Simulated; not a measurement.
# In2SbAs: an energy map of one atom, part 2 of 3

Aim: for In2SbAs, map the energy of atom 4 (As) over a plane.

DFT r2SCAN, scalar-relativistic, plane waves, PAW. Earlier steps stand in the parts before.

### Step 4. At p = -0.200, q = -0.200

File input.yaml:

```yaml
crystal:
  lattice:
    - [2.2399301615, 1.2932242817, 7.3251183649]
    - [-2.2399301615, 1.2932242817, 7.3251183649]
    - [0.0, -2.5864485634, 7.3251183649]
  atoms:
    - { symbol: In, position: [0.9951053948, 0.9951053948, 0.9951053948] }
    - { symbol: In, position: [0.5046282426, 0.5046282426, 0.5046282426] }
    - { symbol: Sb, position: [0.3755764981, 0.3755764981, 0.3755764981] }
    - { symbol: As, position: [0.839813391, 0.839813391, 0.9171394987] }
basis:
  ecutwfc: 500
kpoints:
  mp_grid: { grid: [12, 12, 12] }
hamiltonian:
  xc: r2scan
scf:
  occupations: { method: gaussian, width: 0.15 }
output:
  forces: true
  stress: true
  eigenvalues: true
  write_density: true
  write_potential: true
  elf: true
  volumetric_format: npy
```

Run with:

```
dft run input.yaml --threads 2 --pin off --max-ram 5120MiB --backend cpu --events-out ev --progress --plain --runs-dir out
```

The log of the run:

```text
Warning: RAYON_NUM_THREADS=2 ignored (pool sized by the plan → 2); use --threads N
basis.fft_grid_basis auto: the FFT boxes are laid along the combinations [[1, -1, 0], [0, 1, 0], [0, -1, 1]] of the cell's own vectors, 4.480, 7.768 and 4.480 Å long. The dense box has 36×60×36 points. Along the cell's own vectors, as sized, it would have 60×60×60, 2.78 times as many. Of the 2 symmetry operations that the crystal satisfies within crystal.symmetry.tolerance (time reversal apart; of a slab, those that keep its plane) the dense box along the cell's own vectors carries 2, and the one as laid loses 1 of those. basis.fft_grid_basis: typed keeps the cell's own vectors: state it where this run's energies or levels are differenced outside the engine with another run's, or held beside a run that keeps those vectors. Those combinations have planes normal to reciprocal vector 3, as the cell's own vectors have. Each planar average written beside output.write_density, output.write_potential has a row for each plane of the box: 36. The volumetric files lie along those combinations, not along the cell's own vectors: a cube or XSF file states them, and fields.json those of NumPy files.
[... 11 set-up lines as earlier in the session ...]
Crystal: 4 atoms, lattice volume = 127.313 Å³
Basis set: ecut = 500 eV, 3261 PW (Γ), FFT grids on a1−a2, a2, −a2+a3, exchange–correlation on 144×240×144 points (64 copies of the dense FFT grid, shifted against one another)
Bands: 34, of which v1, the nominal top of the filled ones, is band 28 counted from 1 (27 counted from 0)
Symmetry: 2 space group operations
Space group: Cm (ITA 8), of the structure as read, at distance tolerance 5.0e-5 Å
k-points: 476 of 1728 (time reversal used)
[... 13 set-up lines as earlier in the session ...]
SCF iter   1: F=—  HF=-22588.169813 eV  |F-HF|=—  |Δ(HF+E_count)|=         —  Δρ=6.02e-3  dr2=3.55e-2  dr2_τ=1.35e-2  ethr=1.77e-3  ⟨swp⟩=6.6  Hψ=72201  notcnv=0
preconditioner: auto → Kerker (q_TF=auto, 2.379 Å⁻¹)  [metal: Δε(μ)=0.055 eV  Ē_g=14.261 eV  σ=0.150 eV  W_gap=0.20  n_scr=28 (ndim 8)  ℏωp=19.7 eV  f_vac=0.108  D(μ)=0.09/eV (n_scr^D=0)]
SCF iter   2: F=—  HF=-22588.182708 eV  |F-HF|=—  |Δ(HF+E_count)|=   1.29e-2  Δρ=2.98e-3  dr2=1.46e-2  dr2_τ=1.57e-4  ethr=6.34e-5  ⟨swp⟩=2.0  Hψ=33239  notcnv=0  defer=125
SCF iter   3: F=—  HF=-22588.181624 eV  |F-HF|=—  |Δ(HF+E_count)|=   1.08e-3  Δρ=9.29e-4  dr2=4.51e-3  dr2_τ=1.78e-5  ethr=2.60e-5  ⟨swp⟩=2.4  Hψ=24093  notcnv=0  defer=126
SCF iter   4: F=—  HF=-22588.181080 eV  |F-HF|=—  |Δ(HF+E_count)|=   5.44e-4  Δρ=4.35e-4  dr2=1.82e-3  dr2_τ=3.66e-6  ethr=8.05e-6  ⟨swp⟩=2.0  Hψ=23382  notcnv=0  defer=126
SCF iter   5: F=—  HF=-22588.180722 eV  |F-HF|=—  |Δ(HF+E_count)|=   3.58e-4  Δρ=2.75e-4  dr2=3.27e-4  dr2_τ=1.27e-6  ethr=3.25e-6  ⟨swp⟩=2.1  Hψ=19340  notcnv=0  defer=126
SCF iter   6: F=—  HF=-22588.180684 eV  |F-HF|=—  |Δ(HF+E_count)|=   3.77e-5  Δρ=1.12e-4  dr2=6.00e-5  dr2_τ=2.93e-7  ethr=5.85e-7  ⟨swp⟩=2.7  Hψ=24050  notcnv=0  defer=126
SCF iter   7: F=—  HF=-22588.180677 eV  |F-HF|=—  |Δ(HF+E_count)|=   7.74e-6  Δρ=5.99e-5  dr2=1.55e-5  dr2_τ=5.23e-8  ethr=1.07e-7  ⟨swp⟩=2.0  Hψ=19156  notcnv=0  defer=245
SCF iter   8: F=—  HF=-22588.180677 eV  |F-HF|=—  |Δ(HF+E_count)|=   6.49e-7  Δρ=2.32e-5  dr2=1.47e-6  dr2_τ=1.06e-8  ethr=2.77e-8  ⟨swp⟩=2.0  Hψ=28817  notcnv=0  defer=253
SCF iter   9: F=—  HF=-22588.180677 eV  |F-HF|=—  |Δ(HF+E_count)|=   1.30e-7  Δρ=9.18e-6  dr2=1.75e-7  dr2_τ=1.15e-9  ethr=2.63e-9  ⟨swp⟩=2.0  Hψ=28805  notcnv=0  defer=257
SCF iter  10: F=-22588.180677 eV  HF=-22588.180677 eV  |F-HF|=4.22e-10  |Δ(HF+E_count)|=   6.36e-8  Δρ=2.81e-6  dr2=1.58e-8  dr2_τ=2.31e-10  ethr=1.79e-10  ⟨swp⟩=14.6  Hψ=118441  notcnv=0
SCF 1 converged in 10 iterations: F = -22588.180677 eV  dr2 = 1.58e-8
SCF converged after 10 iterations
Free energy (F): -22588.180677 eV
Harris-Foulkes:  -22588.180677 eV  (|F-HF|=4.22e-10)
Internal energy: -22588.179434 eV  (E = F + TS)
E sigma→0 (E₀):  -22588.180056 eV
Entropy (-TS):   -0.001243 eV (-0.311 meV/atom)
Fermi energy:    7.182225 eV
--- Per-component energies (eV) ---
  E_band       = -632.756348
  E_kinetic    = 794.858996
  E_local      = -6599.933002  (includes V_loc(G=0)·N_el)
  E_nonlocal   = 429.391301
  E_hartree    = 3015.895975
  E_xc         = -602.293122
  E_vxc        = -399.043008  (∫ρ·V_xc dr)
  E_paw        = -14820.514341  (= ΣΔE_a)
  E_vpaw       = -915.971423  (= ΣTr[D̂ρ^β])
  E_aug_tail   = 0.000009  (compensation charges beyond the density's cutoff)
  E_vtau       = 26.147661  (kinetic-family band-sum trace: ∫τ·v_τ [+ j·A + Jᵃ·Aᵃ] dr)
  E_ewald      = -4806.564971
  E_core_change = 0.979721  (= ΣΔE_core)
  E_smearing   = -0.001243  (= −TS)
  E_closure    = -0.000000  (closes the sum)
  Σ components = -22588.180677   (vs F -22588.180677, Δ=0.00e0)
--- Forces (eV/Å), atoms counted from 1 ---
  atom   1  In     0.00000000    -0.08951273    -0.65212726
  atom   2  In     0.00000000    -1.85764245    -0.48913169
  atom   3  Sb     0.00000000    -0.06264958    -0.27417244
  atom   4  As     0.00000000     2.00980855     1.41543354
  max |Σ_I F_I| component: 3.78e-6 eV/Å
--- Stress (GPa, compression-positive) ---
       -0.346927      -0.000000      -0.000000
       -0.000000       3.503362       0.897752
       -0.000000       0.897752      -1.489036
  P = ⅓ Tr σ = 0.5558 GPa (5.558 kbar)
--- Band table (eV; the first three rows and the last of 476) ---
  k-point 0: bands = ["-28.9653", "-28.9527", "-28.9342", "-28.9142", "-28.9128", "-21.9756", "-21.9714", "-21.9700", "-21.9494", "-21.9493", "-8.3988", "-8.2508", "-8.2329", "-8.1541", "-8.1528", "-7.8448", "-7.8403", "-7.8371", "-7.7537", "-7.7472", "-4.7742", "-2.9649", "1.5828", "5.3605", "6.0987", "6.4055", "7.0287", "7.1428", "7.1740", "8.3760", "10.4587", "10.5097", "10.9341", "11.2461"]
  k-point 1: bands = ["-28.9654", "-28.9527", "-28.9342", "-28.9142", "-28.9128", "-21.9756", "-21.9714", "-21.9698", "-21.9495", "-21.9492", "-8.3981", "-8.2515", "-8.2293", "-8.1552", "-8.1529", "-7.8509", "-7.8428", "-7.8278", "-7.7548", "-7.7471", "-4.7193", "-2.9162", "1.6022", "4.7403", "5.9856", "6.1537", "6.8656", "6.9833", "7.4906", "8.8515", "10.4922", "10.7016", "11.0231", "11.4706"]
  k-point 2: bands = ["-28.9654", "-28.9527", "-28.9342", "-28.9141", "-28.9128", "-21.9755", "-21.9713", "-21.9695", "-21.9496", "-21.9490", "-8.3971", "-8.2526", "-8.2197", "-8.1580", "-8.1531", "-7.8649", "-7.8376", "-7.8174", "-7.7577", "-7.7468", "-4.5596", "-2.7766", "1.6186", "3.8802", "5.1093", "5.7114", "6.6203", "6.6998", "8.2539", "9.3461", "10.3073", "11.3060", "11.3778", "11.6779"]
  k-point 475: bands = ["-28.9653", "-28.9527", "-28.9342", "-28.9142", "-28.9128", "-21.9756", "-21.9714", "-21.9700", "-21.9494", "-21.9493", "-8.3981", "-8.2499", "-8.2326", "-8.1535", "-8.1520", "-7.8457", "-7.8427", "-7.8381", "-7.7539", "-7.7473", "-4.6036", "-3.3581", "3.2584", "3.8059", "5.4453", "6.2433", "6.8754", "6.8851", "7.2613", "8.9750", "10.6873", "11.3147", "11.5041", "11.5263"]
```

Wall time 84 s (2 threads of AMD EPYC 9R45 (Zen 5), shared host); peak memory 2.1 GiB.

Axes a, b and c in the maps are those of this run's conventional cell (a, b, c = 7.759, 4.480, 7.768 Å).

Density in a lattice plane of the grid's cell (edges 7.76 and 7.77 Å, at 0.000 of the third edge), which holds In and Sb and As.

Ten even steps from ' ' (0.01 e/Å³) to '@' (30.79 e/Å³):
```
--..                                        ..::
                                                
                                                
                                                
                                                
                                                
                                        ::--..  
                                      ==@@**..  
                      ..::::..        --==..    
                      ::==::                    
                      ....                      
                                                
                                                
                                                
                                                
                  ....                          
                ::**==..                        
              ..--++::                          
....            ....                            
==::                                          ::
```
Columns run along the first of these edges and rows up along the second, over one cell in 24 and 20 even steps from the bottom left corner. Atoms in the plane (fractional): In at (1.00, 0.99), In at (0.50, 0.51), Sb at (0.38, 0.13), As at (0.84, 0.60).

ELF in the same plane.

Ten even steps from ' ' (0.00) to '@' (0.77):
```
  ..--::**####********++--..        ..::----..  
::--::--==++========--..            ..::::--::::
::::::::..........                  ..::--::::::
++==::..                          ..::++********
%%++::                  ........::--**%%@@@@@@@@
##++::              ..::::::::--==##%%%%%%%%%%%%
##++::          ..::::::------::++%%%%**----**##
##==..        ..::::::--::::::--++@@##----::++%%
##--          ..::::--..    ..--**@@##--::++%%%%
==..          ::::--::      ..--**@@%%##%%%%%%##
..          ..::::--::    ::----**%%%%%%%%%%##==
            ..::::::------::::----++**##**++::..
            ..--============--......::::..      
          ..--**%%%%%%%%%%##==..                
        ..--**##**++==++**##++::                
::::::::==**##++--....::==****::            ....
::::::--**%%++--      ..==**++::        ....::::
------::**%%==..      --++**==..      ..::--::--
    ::::++%%++--....--==##**--        ..::::--::
    ::::**%%**======++##**--..      ..::::--::  
```
Columns run along the first of these edges and rows up along the second, over one cell in 24 and 20 even steps from the bottom left corner. Atoms in the plane (fractional): In at (1.00, 0.99), In at (0.50, 0.51), Sb at (0.38, 0.13), As at (0.84, 0.60).

Both are smooth fields of the valence electrons: close to the nuclei they are not physical.

Outside the cores ELF peaks at 0.77 on the As–In line, 1.1 Å from As; 0.69 on the Sb–In line, 1.3 Å from Sb.

### Step 5. p = -0.200, q = 0.000

input.yaml: that of step 4 with these lines changed.

```diff
@@ -9,3 +9,3 @@
     - { symbol: Sb, position: [0.3755764981, 0.3755764981, 0.3755764981] }
-    - { symbol: As, position: [0.839813391, 0.839813391, 0.9171394987] }
+    - { symbol: As, position: [0.8489144954, 0.8489144954, 0.926240603] }
 basis:
@@ -22,5 +22 @@
   eigenvalues: true
-  write_density: true
-  write_potential: true
-  elf: true
-  volumetric_format: npy
```

Run with:

```
dft run input.yaml --threads 2 --pin off --max-ram 5120MiB --backend cpu --events-out ev --progress --plain --runs-dir out
```

The log of the run (excerpt; [...] marks lines left out):

```text
Warning: RAYON_NUM_THREADS=2 ignored (pool sized by the plan → 2); use --threads N
[...]
[... 5 set-up lines as earlier in the session ...]
[...]
Crystal: 4 atoms, lattice volume = 127.313 Å³
[...]
--- Forces (eV/Å), atoms counted from 1 ---
  atom   1  In     0.00000000    -0.06249291    -0.04193977
  atom   2  In     0.00000000    -1.47294418    -0.17435541
  atom   3  Sb     0.00000000    -0.05845741     0.00781779
  atom   4  As     0.00000000     1.59389506     0.20847473
[...]
--- Stress (GPa, compression-positive) ---
       -0.748980      -0.000000      -0.000000
       -0.000000       1.884959       0.984345
       -0.000000       0.984345       0.041181
  P = ⅓ Tr σ = 0.3924 GPa (3.924 kbar)
--- Band table (eV; the first three rows and the last of 476) ---
[...]
```

Run time: 60 s. Hardware: 2 threads of AMD EPYC 9R45 (Zen 5), shared host; peak memory 2.1 GiB.

### Step 6. Point p = -0.200, q = 0.200

input.yaml: that of step 5 with these lines changed.

```diff
@@ -9,3 +9,3 @@
     - { symbol: Sb, position: [0.3755764981, 0.3755764981, 0.3755764981] }
-    - { symbol: As, position: [0.8489144954, 0.8489144954, 0.926240603] }
+    - { symbol: As, position: [0.8580155997, 0.8580155997, 0.9353417074] }
 basis:
@@ -22 +22,5 @@
   eigenvalues: true
+  write_density: true
+  write_potential: true
+  elf: true
+  volumetric_format: npy
```

Run with:

```
dft run input.yaml --threads 2 --pin off --max-ram 5120MiB --backend cpu --events-out ev --progress --plain --runs-dir out
```

The log of the run:

```text
Warning: RAYON_NUM_THREADS=2 ignored (pool sized by the plan → 2); use --threads N
basis.fft_grid_basis auto: the FFT boxes are laid along the combinations [[1, -1, 0], [0, 1, 0], [0, -1, 1]] of the cell's own vectors, 4.480, 7.768 and 4.480 Å long. The dense box has 36×60×36 points. Along the cell's own vectors, as sized, it would have 60×60×60, 2.78 times as many. Of the 2 symmetry operations that the crystal satisfies within crystal.symmetry.tolerance (time reversal apart; of a slab, those that keep its plane) the dense box along the cell's own vectors carries 2, and the one as laid loses 1 of those. basis.fft_grid_basis: typed keeps the cell's own vectors: state it where this run's energies or levels are differenced outside the engine with another run's, or held beside a run that keeps those vectors. Those combinations have planes normal to reciprocal vector 3, as the cell's own vectors have. Each planar average written beside output.write_density, output.write_potential has a row for each plane of the box: 36. The volumetric files lie along those combinations, not along the cell's own vectors: a cube or XSF file states them, and fields.json those of NumPy files.
[... 11 set-up lines as earlier in the session ...]
Crystal: 4 atoms, lattice volume = 127.313 Å³
Basis set: ecut = 500 eV, 3261 PW (Γ), FFT grids on a1−a2, a2, −a2+a3, exchange–correlation on 144×240×144 points (64 copies of the dense FFT grid, shifted against one another)
Bands: 34, of which v1, the nominal top of the filled ones, is band 28 counted from 1 (27 counted from 0)
[... 2 set-up lines as earlier in the session ...]
k-points: 476 of 1728 (time reversal used)
[... 13 set-up lines as earlier in the session ...]
SCF iter   1: F=—  HF=-22588.183167 eV  |F-HF|=—  |Δ(HF+E_count)|=         —  Δρ=5.93e-3  dr2=2.72e-2  dr2_τ=1.45e-2  ethr=1.77e-3  ⟨swp⟩=6.5  Hψ=72276  notcnv=0
preconditioner: auto → Resta (q_TF=auto, 2.379 Å⁻¹)  ε∞=2.9  [insulator: Δε(μ)=0.284 eV  Ē_g=14.299 eV  σ=0.150 eV  W_gap=0.62  n_scr=28 (ndim 8)  ℏωp=19.7 eV  f_vac=0.114  D(μ)=0.05/eV (n_scr^D=0)  ε∞_Penn≈2.9]
SCF iter   2: F=—  HF=-22588.196465 eV  |F-HF|=—  |Δ(HF+E_count)|=   1.33e-2  Δρ=2.48e-3  dr2=5.37e-3  dr2_τ=1.48e-4  ethr=4.85e-5  ⟨swp⟩=2.0  Hψ=33610  notcnv=0  defer=191
SCF iter   3: F=—  HF=-22588.196767 eV  |F-HF|=—  |Δ(HF+E_count)|=   3.02e-4  Δρ=7.64e-4  dr2=7.52e-4  dr2_τ=1.16e-5  ethr=9.60e-6  ⟨swp⟩=3.0  Hψ=29565  notcnv=0  defer=191
SCF iter   4: F=—  HF=-22588.196845 eV  |F-HF|=—  |Δ(HF+E_count)|=   7.80e-5  Δρ=1.94e-4  dr2=7.29e-5  dr2_τ=1.86e-6  ethr=1.34e-6  ⟨swp⟩=2.0  Hψ=28767  notcnv=0  defer=191
SCF iter   5: F=—  HF=-22588.196844 eV  |F-HF|=—  |Δ(HF+E_count)|=   7.80e-7  Δρ=6.83e-5  dr2=7.11e-6  dr2_τ=1.44e-7  ethr=1.30e-7  ⟨swp⟩=2.0  Hψ=28770  notcnv=0  defer=191
SCF iter   6: F=—  HF=-22588.196849 eV  |F-HF|=—  |Δ(HF+E_count)|=   4.73e-6  Δρ=1.78e-5  dr2=8.92e-7  dr2_τ=1.12e-8  ethr=1.27e-8  ⟨swp⟩=2.0  Hψ=26394  notcnv=0  defer=191
SCF iter   7: F=-22588.196849 eV  HF=-22588.196849 eV  |F-HF|=2.60e-8  |Δ(HF+E_count)|=   3.54e-8  Δρ=5.73e-6  dr2=5.16e-8  dr2_τ=1.18e-9  ethr=1.79e-10  ⟨swp⟩=13.3  Hψ=130470  notcnv=0
SCF 1 converged in 7 iterations: F = -22588.196849 eV  dr2 = 5.16e-8
SCF converged after 7 iterations
Free energy (F): -22588.196849 eV
Harris-Foulkes:  -22588.196849 eV  (|F-HF|=2.60e-8)
Internal energy: -22588.196285 eV  (E = F + TS)
E sigma→0 (E₀):  -22588.196567 eV
Entropy (-TS):   -0.000564 eV (-0.141 meV/atom)
Fermi energy:    7.312613 eV
--- Per-component energies (eV) ---
  E_band       = -632.890630
  E_kinetic    = 795.386250
  E_local      = -6646.503344  (includes V_loc(G=0)·N_el)
  E_nonlocal   = 429.387376
  E_hartree    = 3039.028628
  E_xc         = -602.580971
  E_vxc        = -399.454444  (∫ρ·V_xc dr)
  E_paw        = -14820.482742  (= ΣΔE_a)
  E_vpaw       = -915.924956  (= ΣTr[D̂ρ^β])
  E_aug_tail   = 0.000009  (compensation charges beyond the density's cutoff)
  E_vtau       = 26.170624  (kinetic-family band-sum trace: ∫τ·v_τ [+ j·A + Jᵃ·Aᵃ] dr)
  E_ewald      = -4783.411211
  E_core_change = 0.979721  (= ΣΔE_core)
  E_smearing   = -0.000564  (= −TS)
  E_closure    = -0.000000  (closes the sum)
  Σ components = -22588.196849   (vs F -22588.196849, Δ=0.00e0)
--- Forces (eV/Å), atoms counted from 1 ---
  atom   1  In     0.00000000     0.05169325     1.38107080
  atom   2  In     0.00000000    -1.09103999     0.33580652
  atom   3  Sb     0.00000000    -0.06031118     0.30148749
  atom   4  As     0.00000000     1.09966961    -2.01835739
  max |Σ_I F_I| component: 1.17e-5 eV/Å
--- Stress (GPa, compression-positive) ---
       -0.946887      -0.000000      -0.000000
       -0.000000       0.530233       1.113176
       -0.000000       1.113176       3.659202
  P = ⅓ Tr σ = 1.0808 GPa (10.808 kbar)
--- Band table (eV; the first three rows and the last of 476) ---
  k-point 0: bands = ["-28.8392", "-28.8357", "-28.8159", "-28.8047", "-28.8022", "-22.0988", "-22.0897", "-22.0838", "-22.0585", "-22.0583", "-8.1933", "-8.0961", "-8.0776", "-8.0493", "-8.0053", "-7.9998", "-7.9714", "-7.9677", "-7.9013", "-7.8957", "-4.7206", "-2.9243", "1.0130", "5.6414", "6.0880", "6.6401", "6.7146", "7.1728", "7.2686", "8.4953", "10.5315", "10.6210", "10.8827", "11.3204"]
  k-point 1: bands = ["-28.8392", "-28.8357", "-28.8158", "-28.8047", "-28.8022", "-22.0987", "-22.0898", "-22.0837", "-22.0585", "-22.0581", "-8.1972", "-8.0934", "-8.0778", "-8.0471", "-8.0043", "-8.0005", "-7.9705", "-7.9703", "-7.9023", "-7.8954", "-4.6665", "-2.8793", "1.0417", "5.1442", "6.0043", "6.0998", "6.5234", "7.1001", "7.6547", "9.0314", "10.4838", "10.7519", "11.0788", "11.5209"]
  k-point 2: bands = ["-28.8391", "-28.8358", "-28.8158", "-28.8046", "-28.8023", "-22.0984", "-22.0900", "-22.0836", "-22.0585", "-22.0576", "-8.2073", "-8.0867", "-8.0782", "-8.0413", "-8.0026", "-8.0017", "-7.9770", "-7.9681", "-7.9051", "-7.8945", "-4.5102", "-2.7516", "1.1097", "4.3442", "5.0466", "5.7978", "6.2199", "6.7179", "8.4202", "9.6241", "10.2942", "11.2739", "11.5591", "11.6994"]
  k-point 475: bands = ["-28.8392", "-28.8357", "-28.8159", "-28.8047", "-28.8022", "-22.0988", "-22.0897", "-22.0838", "-22.0585", "-22.0583", "-8.1843", "-8.1052", "-8.0754", "-8.0464", "-7.9984", "-7.9933", "-7.9807", "-7.9769", "-7.9018", "-7.8962", "-4.4942", "-3.4431", "2.9438", "3.2228", "5.8311", "6.2737", "6.7687", "6.9158", "8.0648", "8.8676", "10.9608", "11.2337", "11.5173", "11.7480"]
```

Run time: 73 s. Hardware: 2 threads of AMD EPYC 9R45 (Zen 5), shared host; peak memory 2.1 GiB.

Axes a, b and c in the maps are those of this run's conventional cell (a, b, c = 7.759, 4.480, 7.768 Å).

Density in a lattice plane of the grid's cell (edges 7.76 and 7.77 Å, at 0.000 of the third edge), which holds In and Sb and As.

Values in e/Å³, 12 rows by 12 columns:
```
 4.29  0.54  0.12  0.10  0.11  0.07  0.04  0.02  0.01  0.04  0.24  2.53
 0.38  0.11  0.03  0.02  0.02  0.02  0.02  0.01  0.02  0.06  0.25  0.54
 0.35  0.07  0.02  0.01  0.02  0.03  0.04  0.04  0.07  0.21  0.81  1.29
 0.35  0.06  0.02  0.02  0.04  0.09  0.22  0.28  0.24  0.71 19.63  9.47
 0.17  0.04  0.02  0.02  0.08  0.51  4.20  2.48  0.44  0.89  6.46  1.15
 0.06  0.02  0.01  0.03  0.16  2.75 12.50  2.75  0.28  0.28  0.30  0.16
 0.02  0.01  0.01  0.03  0.16  1.12  1.82  0.32  0.08  0.05  0.05  0.03
 0.01  0.01  0.01  0.04  0.16  0.33  0.28  0.10  0.03  0.01  0.01  0.02
 0.03  0.03  0.04  0.12  0.41  0.76  0.41  0.10  0.02  0.01  0.02  0.03
 0.13  0.14  0.15  0.41  5.36 10.07  0.68  0.11  0.02  0.02  0.04  0.07
 1.76  1.09  0.35  0.75  9.26  5.00  0.38  0.08  0.02  0.03  0.08  0.32
12.48  2.74  0.32  0.40  0.64  0.37  0.12  0.04  0.02  0.03  0.17  2.73
```
Columns run along the first of these edges and rows up along the second, over one cell in 12 and 12 even steps from the bottom left corner. Atoms in the plane (fractional): In at (1.00, 0.99), In at (0.50, 0.51), Sb at (0.38, 0.13), As at (0.86, 0.65).

ELF in the same plane.

Ten even steps from '0' (0.00) to '9' (0.73):
```
013357766665310000123310
233344444321000000123321
333211110000000000244333
863100000000000012579999
863000000000111236889889
863000000012223368974247
863000001222333369952348
852000012223223359953479
731000012231001359988999
310000122320002348888986
100000123320023234566542
000000133333332211111100
000000145554554200000000
000001478999985200000000
011114776545676300000000
222247753113566300000012
333368530001466200001233
333368510003575100012323
002368531135763000012232
002368654567741000122320
```
Columns run along the first of these edges and rows up along the second, over one cell in 24 and 20 even steps from the bottom left corner. Atoms in the plane (fractional): In at (1.00, 0.99), In at (0.50, 0.51), Sb at (0.38, 0.13), As at (0.86, 0.65).

Both are smooth fields of the valence electrons: close to the nuclei they are not physical.

Maxima of ELF outside the ion cores: 0.78 on the As–In line, 1.2 Å from As; 0.68 on the Sb–In line, 1.3 Å from Sb; 0.68 beside Sb, off the lines to its neighbours, 1.4 Å from Sb.

[end of part 2 of 3]
